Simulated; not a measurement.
# HfPbO3: one candidate structure, part 2 of 2

Aim: relax HfPbO3 from this start, structure listed in a database for this formula (Pm-3m, No. 221), and see where it ends.

DFT PBEsol, scalar-relativistic, plane waves, PAW. The steps go on from the part before.

### 4 Relaxing cell and atoms

input.yaml reads:

```yaml
crystal:
  lattice:
    - [4.1210854825, 0.0, 0.0]
    - [0.0, 4.1210854825, 0.0]
    - [0.0, 0.0, 4.1210854825]
  atoms:
    - { symbol: Hf, position: [0.5, 0.5, 0.5] }
    - { symbol: Pb, position: [0.0, 0.0, 0.0] }
    - { symbol: O, position: [0.0, 0.5, 0.5] }
    - { symbol: O, position: [0.5, 0.0, 0.5] }
    - { symbol: O, position: [0.5, 0.5, 0.0] }
basis:
  ecutwfc: 420
kpoints:
  mp_grid: { grid: [8, 8, 8] }
hamiltonian:
  xc: pbesol
scf:
  occupations: { method: gaussian, width: 0.02 }
output:
  forces: true
  stress: true
  eigenvalues: true
relax:
  adjacent_minimum: "off"
  f_tol: 0.01
  max_steps: 80
  cell: { stress_tol: 0.05 }
```

Started as:

```sh
$ dft run input.yaml --threads 1 --pin off --max-ram 2560MiB --backend cpu --events-out ev --progress --plain --runs-dir out
```

Log (excerpt; [...] marks lines left out):

```text
Warning: RAYON_NUM_THREADS=1 ignored (pool sized by the plan → 1); use --threads N
[...]
Pseudopotentials: kind: paw
Pseudopotential: Hf, paw, valence charge 26, recommended cutoff 420 eV (normal), Hf.paw
Pseudopotential: Pb, paw, valence charge 14, recommended cutoff 420 eV (normal), Pb.paw
Pseudopotential: O, paw, valence charge 6, recommended cutoff 420 eV (normal), O.paw
Functional definition: PBEsol
[...]
Crystal: 5 atoms, lattice volume = 69.990 Å³
Basis set: ecut = 420 eV, 1357 PW (Γ), exchange–correlation on 60×60×60 points (8 copies of the dense FFT grid, shifted against one another)
Bands: 35, of which v1, the nominal top of the filled ones, is band 29 counted from 1 (28 counted from 0)
Symmetry: 48 space group operations
Space group: Pm-3m (ITA 221), of the structure as read, at distance tolerance 4.1e-5 Å
k-points: 35 of 512
[...]
       -0.010700      -0.000000      -0.000000
       -0.000000      -0.010700       0.000000
       -0.000000       0.000000      -0.010700
  P = ⅓ Tr σ = -0.0107 GPa (-0.107 kbar)
--- Band table (eV; the first three rows and the last of 35) ---
[...]
--- Relaxed structure (3 steps of the walk, 3 accepted, 1 SCFs on fresh bases) ---
  F+E_penalty+E_count = -29040.46688770 eV   max|allowed force component| = 1.791e-29 eV/Å   (the final SCF, on the basis selected at the relaxed cell)
  cell:  # Å, volume = 69.8785 Å³
    - [4.118899828941218, -2.6682154437864827e-34, 1.6049416203226965e-35]
    - [-2.6682154437864827e-34, 4.118899828941218, -4.012354050806741e-36]
    - [1.6049416203226965e-35, -4.012354050806741e-36, 4.118899828941218]
  atoms:
    - { symbol: Hf, position: [0.5, 0.5, 0.5] }
    - { symbol: Pb, position: [-1.9277593377625174e-34, 2.784541265651205e-35, -2.5314011505941935e-35] }
    - { symbol: O, position: [8.373096113499055e-35, 0.5, 0.5] }
    - { symbol: O, position: [0.5, -1.5967299565232617e-35, 0.5] }
    - { symbol: O, position: [0.5, 0.5, 5.8416949629096773e-36] }
```

Wall time 27 s (1 thread of Arm Neoverse V1, shared host); peak memory 0.4 GiB.

Step by step:

| step | E - E(step 1) (eV/cell) | largest force component (eV/Å) | pressure (GPa) | volume (Å³) |
| --- | --- | --- | --- | --- |
| 1 | 0.0000 | 0.0000 | -0.29 | 69.99 |
| 2 | -0.0007 | 0.0000 | 0.14 | 69.83 |
| 3 | -0.0005 | 0.0000 | 0.00 | 69.88 |
| 4 | 0.0001 | 0.0000 | -0.01 | 69.88 |

Step 1 is the start. Step 4 repeats the geometry before it on a plane-wave basis chosen anew for that cell, so its energy need not be comparable with the rows above.

|  | before | after | change |
| --- | --- | --- | --- |
| a (Å) | 4.121 | 4.119 | -0.1 % |
| b (Å) | 4.121 | 4.119 | -0.1 % |
| c (Å) | 4.121 | 4.119 | -0.1 % |
| volume (Å³/atom) | 14.00 | 13.98 | -0.2 % |
| shortest distance (Å) | 2.061 | 2.059 | -0.1 % |
| space group (0.01 Å) | Pm-3m | Pm-3m | same |

Forces and stress were held to the start's 48 operations: a distortion of lower symmetry was not tested.

### 5 Variant: xc r2scan

input.yaml reads:

```yaml
crystal:
  lattice:
    - [4.1188998289, 0.0, 0.0]
    - [0.0, 4.1188998289, 0.0]
    - [0.0, 0.0, 4.1188998289]
  atoms:
    - { symbol: Hf, position: [0.5, 0.5, 0.5] }
    - { symbol: Pb, position: [0.0, 0.0, 0.0] }
    - { symbol: O, position: [0.0, 0.5, 0.5] }
    - { symbol: O, position: [0.5, 0.0, 0.5] }
    - { symbol: O, position: [0.5, 0.5, 0.0] }
basis:
  ecutwfc: 420
kpoints:
  mp_grid: { grid: [8, 8, 8] }
hamiltonian:
  xc: r2scan
scf:
  occupations: { method: gaussian, width: 0.02 }
output:
  forces: true
  eigenvalues: true
  stress: true
```

Started as:

```sh
$ dft run input.yaml --threads 1 --pin off --max-ram 2560MiB --backend cpu --events-out ev --progress --plain --runs-dir out
```

Log:

```text
Warning: basis.ecutwfc = 420 eV is below the records' recommended 500 eV, and the density's cutoff is lower with it unless basis.ecutrho_ratio is high enough to keep the records' density cutoff: compare with a run at a higher cutoff
Warning: RAYON_NUM_THREADS=1 ignored (pool sized by the plan → 1); use --threads N
[... 2 set-up lines as earlier in the session ...]
Pseudopotential: Hf, paw, valence charge 26, recommended cutoff 500 eV (meta_gga), Hf.paw
Pseudopotential: Pb, paw, valence charge 14, recommended cutoff 500 eV (meta_gga), Pb.paw
Pseudopotential: O, paw, valence charge 6, recommended cutoff 500 eV (meta_gga), O.paw
Functional definition: r2SCAN
  parameter k0 = 0.174
  parameter k1 = 0.065
  parameter a1 = 4.9479
  exchange = r2scan_x(k0 = k0, k1 = k1, a1 = a1)
  correlation = r2scan_c
Crystal: 5 atoms, lattice volume = 69.879 Å³
Basis set: ecut = 420 eV, 1357 PW (Γ), exchange–correlation on 120×120×120 points (64 copies of the dense FFT grid, shifted against one another)
Bands: 35, of which v1, the nominal top of the filled ones, is band 29 counted from 1 (28 counted from 0)
[... 2 set-up lines as earlier in the session ...]
k-points: 35 of 512
[... 4 set-up lines as earlier in the session ...]
PAW frozen core: Hf, regenerated for the run's functional (the file was generated under x = pbe(κ = 0.804, μ = 0.2195149727645171), c = pbe(β = 0.06672455060314922))
PAW frozen core: Pb, regenerated for the run's functional (the file was generated under x = pbe(κ = 0.804, μ = 0.2195149727645171), c = pbe(β = 0.06672455060314922))
PAW frozen core: O, regenerated for the run's functional (the file was generated under x = pbe(κ = 0.804, μ = 0.2195149727645171), c = pbe(β = 0.06672455060314922))
PAW one-centre angular grid: Hf, 974 points (default); XC on 160 Gauss nodes
PAW one-centre angular grid: Pb, 590 points (default); XC on 160 Gauss nodes
PAW one-centre angular grid: O, 302 points (default); XC on 160 Gauss nodes
[... 2 set-up lines as earlier in the session ...]
Functional: x = r2scan, c = r2scan; τ floored in thin density (d = 2e-4 eV/Å³)
SCF iter   1: F=—  HF=-29365.400883 eV  |F-HF|=—  |Δ(HF+E_count)|=         —  Δρ=9.84e-3  dr2=6.93e-2  dr2_τ=2.35e-1  ethr=1.77e-3  ⟨swp⟩=6.6  Hψ=4811  notcnv=0
preconditioner: auto → Resta (q_TF=auto, 2.645 Å⁻¹)  ε∞=4.6  [insulator: Δε(μ)=3.053 eV  Ē_g=17.552 eV  σ=0.020 eV  W_gap=1.00  n_scr=26 (ndim 8)  ℏωp=33.2 eV  f_vac=0.004  D(μ)=0.00/eV (n_scr^D=0)  ε∞_Penn≈4.6]
SCF iter   2: F=—  HF=-29365.447189 eV  |F-HF|=—  |Δ(HF+E_count)|=   4.63e-2  Δρ=4.87e-3  dr2=1.39e-2  dr2_τ=1.77e-3  ethr=1.19e-4  ⟨swp⟩=2.0  Hψ=2675  notcnv=0  defer=55
SCF iter   3: F=—  HF=-29365.445049 eV  |F-HF|=—  |Δ(HF+E_count)|=   2.14e-3  Δρ=2.93e-3  dr2=3.81e-3  dr2_τ=3.94e-4  ethr=2.40e-5  ⟨swp⟩=2.0  Hψ=1920  notcnv=0  defer=20
automatic band count: iteration 3 solves 34 bands in place of 35: the levels show a gap, and the empty bands left out lie too high to hold charge; the band table lists the bands solved (type scf.n_extra_bands for more)
SCF iter   4: F=—  HF=-29365.444412 eV  |F-HF|=—  |Δ(HF+E_count)|=   6.37e-4  Δρ=6.94e-4  dr2=5.22e-4  dr2_τ=7.14e-5  ethr=6.58e-6  ⟨swp⟩=2.2  Hψ=2031  notcnv=0  defer=20
SCF iter   5: F=—  HF=-29365.444339 eV  |F-HF|=—  |Δ(HF+E_count)|=   7.27e-5  Δρ=2.70e-4  dr2=3.62e-5  dr2_τ=4.09e-6  ethr=9.00e-7  ⟨swp⟩=2.0  Hψ=1777  notcnv=0  defer=20
SCF iter   6: F=—  HF=-29365.444350 eV  |F-HF|=—  |Δ(HF+E_count)|=   1.04e-5  Δρ=5.94e-5  dr2=2.28e-6  dr2_τ=2.37e-7  ethr=6.24e-8  ⟨swp⟩=2.0  Hψ=1955  notcnv=0  defer=20
SCF iter   7: F=—  HF=-29365.444350 eV  |F-HF|=—  |Δ(HF+E_count)|=   4.86e-7  Δρ=2.05e-5  dr2=2.82e-7  dr2_τ=2.34e-8  ethr=3.93e-9  ⟨swp⟩=2.0  Hψ=2045  notcnv=0  defer=20
SCF iter   8: F=-29365.444350 eV  HF=-29365.444350 eV  |F-HF|=5.48e-9  |Δ(HF+E_count)|=   1.54e-8  Δρ=2.64e-6  dr2=4.05e-9  dr2_τ=2.76e-10  ethr=1.72e-10  ⟨swp⟩=7.7  Hψ=5058  notcnv=0
SCF 1 converged in 8 iterations: F = -29365.444350 eV  dr2 = 4.05e-9
SCF converged after 8 iterations
Free energy (F): -29365.444350 eV
Harris-Foulkes:  -29365.444350 eV  (|F-HF|=5.48e-9)
Internal energy: -29365.444350 eV  (E = F + TS)
E sigma→0 (E₀):  -29365.444350 eV
Fermi energy:    12.814156 eV
--- Per-component energies (eV) ---
  E_band       = -91.551833
  E_kinetic    = 1237.039891
  E_local      = -8169.355544  (includes V_loc(G=0)·N_el)
  E_nonlocal   = -753.467146
  E_hartree    = 3666.347351
  E_xc         = -714.429687
  E_vxc        = -758.066496  (∫ρ·V_xc dr)
  E_paw        = -17861.792488  (= ΣΔE_a)
  E_vpaw       = 974.487410  (= ΣTr[D̂ρ^β])
  E_aug_tail   = 0.007462  (compensation charges beyond the density's cutoff)
  E_vtau       = 45.106375  (kinetic-family band-sum trace: ∫τ·v_τ [+ j·A + Jᵃ·Aᵃ] dr)
  E_ewald      = -6770.985392
  E_core_change = 1.191202  (= ΣΔE_core)
  E_smearing   = -0.000000  (= −TS)
  E_closure    = 0.000000  (closes the sum)
  Σ components = -29365.444350   (vs F -29365.444350, Δ=0.00e0)
--- Forces (eV/Å), atoms counted from 1 ---
  atom   1  Hf     0.00000000     0.00000000     0.00000000
  atom   2  Pb    -0.00000000    -0.00000000     0.00000000
  atom   3  O      0.00000000     0.00000000     0.00000000
  atom   4  O      0.00000000    -0.00000000    -0.00000000
  atom   5  O      0.00000000     0.00000000     0.00000000
  max |Σ_I F_I| component: 1.58e-28 eV/Å
--- Stress (GPa, compression-positive) ---
        1.738916      -0.000000       0.000000
       -0.000000       1.738916       0.000000
        0.000000       0.000000       1.738916
  P = ⅓ Tr σ = 1.7389 GPa (17.389 kbar)
--- Band table (eV; the first three rows and the last of 35) ---
  k-point 0: bands = ["-49.9555", "-18.1019", "-18.1019", "-18.1019", "-6.8163", "-6.1050", "-6.1050", "-4.8972", "-4.8972", "-4.8972", "-4.8159", "-4.8159", "1.7048", "1.7048", "1.7048", "1.7588", "1.7588", "1.7588", "1.7674", "5.2232", "8.5625", "8.5625", "8.5625", "10.2907", "10.2907", "10.2907", "10.9203", "10.9203", "10.9203", "16.1616", "16.1616", "16.1616", "18.5139", "18.5139"]
  k-point 1: bands = ["-49.9554", "-18.1284", "-18.1012", "-18.1012", "-6.7457", "-6.0884", "-6.0301", "-4.9005", "-4.9005", "-4.8970", "-4.8343", "-4.8085", "1.7058", "1.7058", "1.7141", "1.7586", "1.7605", "1.7605", "1.7673", "5.0594", "8.5935", "8.5935", "8.6748", "10.1819", "10.1819", "10.2556", "10.5381", "10.8816", "10.8816", "16.1694", "16.4620", "16.4620", "17.6350", "18.4480"]
  k-point 2: bands = ["-49.9551", "-18.1913", "-18.0995", "-18.0995", "-6.6076", "-6.0462", "-5.8091", "-4.9084", "-4.9084", "-4.8963", "-4.8809", "-4.7853", "1.7080", "1.7080", "1.7413", "1.7583", "1.7647", "1.7647", "1.7673", "4.7306", "8.3422", "8.6672", "8.6672", "9.9080", "9.9080", "10.1730", "10.3680", "10.8533", "10.8533", "16.1674", "16.1884", "17.0290", "17.0290", "18.4539"]
  k-point 34: bands = ["-49.9531", "-18.2657", "-18.2657", "-18.2657", "-5.5373", "-5.5373", "-5.5373", "-4.8690", "-4.8690", "-4.5229", "-4.5229", "-4.5229", "1.7601", "1.7807", "1.7807", "1.7807", "1.8520", "1.8520", "1.8520", "5.5208", "6.6678", "6.6678", "6.6678", "6.8333", "7.2960", "7.2960", "11.2697", "11.2697", "11.2697", "17.7287", "17.7287", "17.7287", "20.0874", "20.0874"]
```

It took 12 s on 1 thread of Arm Neoverse V1, shared host; peak memory 0.49 GiB.

| run | ending | energy change | pressure (GPa) | gap (eV) | force (eV/Å) | cycles | time |
| --- | --- | --- | --- | --- | --- | --- | --- |
| step 4 | converged | - | 0.0 | 2.37 | 0.00 | - | 27 s |
| variant | converged | not comparable | 1.7 | 2.92 | 0.00 | 8 | 12 s |

After a change of functional the difference of the totals has no physical meaning; the pressure goes from 0.0 to 1.7 GPa and the gap on the mesh goes from 2.37 to 2.92 eV. The cutoff is under what these potentials recommend, as the log warns, so basis error is mixed in.

### 6 Results

What follows sums up all 2 parts. Changes of volume or cell count from the first structure of part 1.

Formation energies count from the elements, computed with the same settings in runs not shown here.

| quantity | value |
| --- | --- |
| cell | a = 4.119 Å, b = 4.119 Å, c = 4.119 Å, α = 90.00°, β = 90.00°, γ = 90.00° |
| space group | Pm-3m (No. 221) |
| volume | 13.98 Å³/atom |
| gap on the mesh | 2.37 eV |
| formation energy from the elements | -2.530 eV/atom |

In words: The space group stayed Pm-3m, and from the first guess the volume went from 14.35 to 13.98 Å³/atom. With -2.53 eV/atom it lies under the elements, which doesn't yet make it stable against other compounds of them. These runs have no spin-orbit coupling; with Hf, Pb it would split and shift bands.

The gaps are Kohn-Sham values of a semilocal functional, not quasiparticle or optical gaps. Such gaps usually fall short of the measured ones; spin-orbit coupling, left out here, narrows gaps with Pb, so the two errors partly cancel.
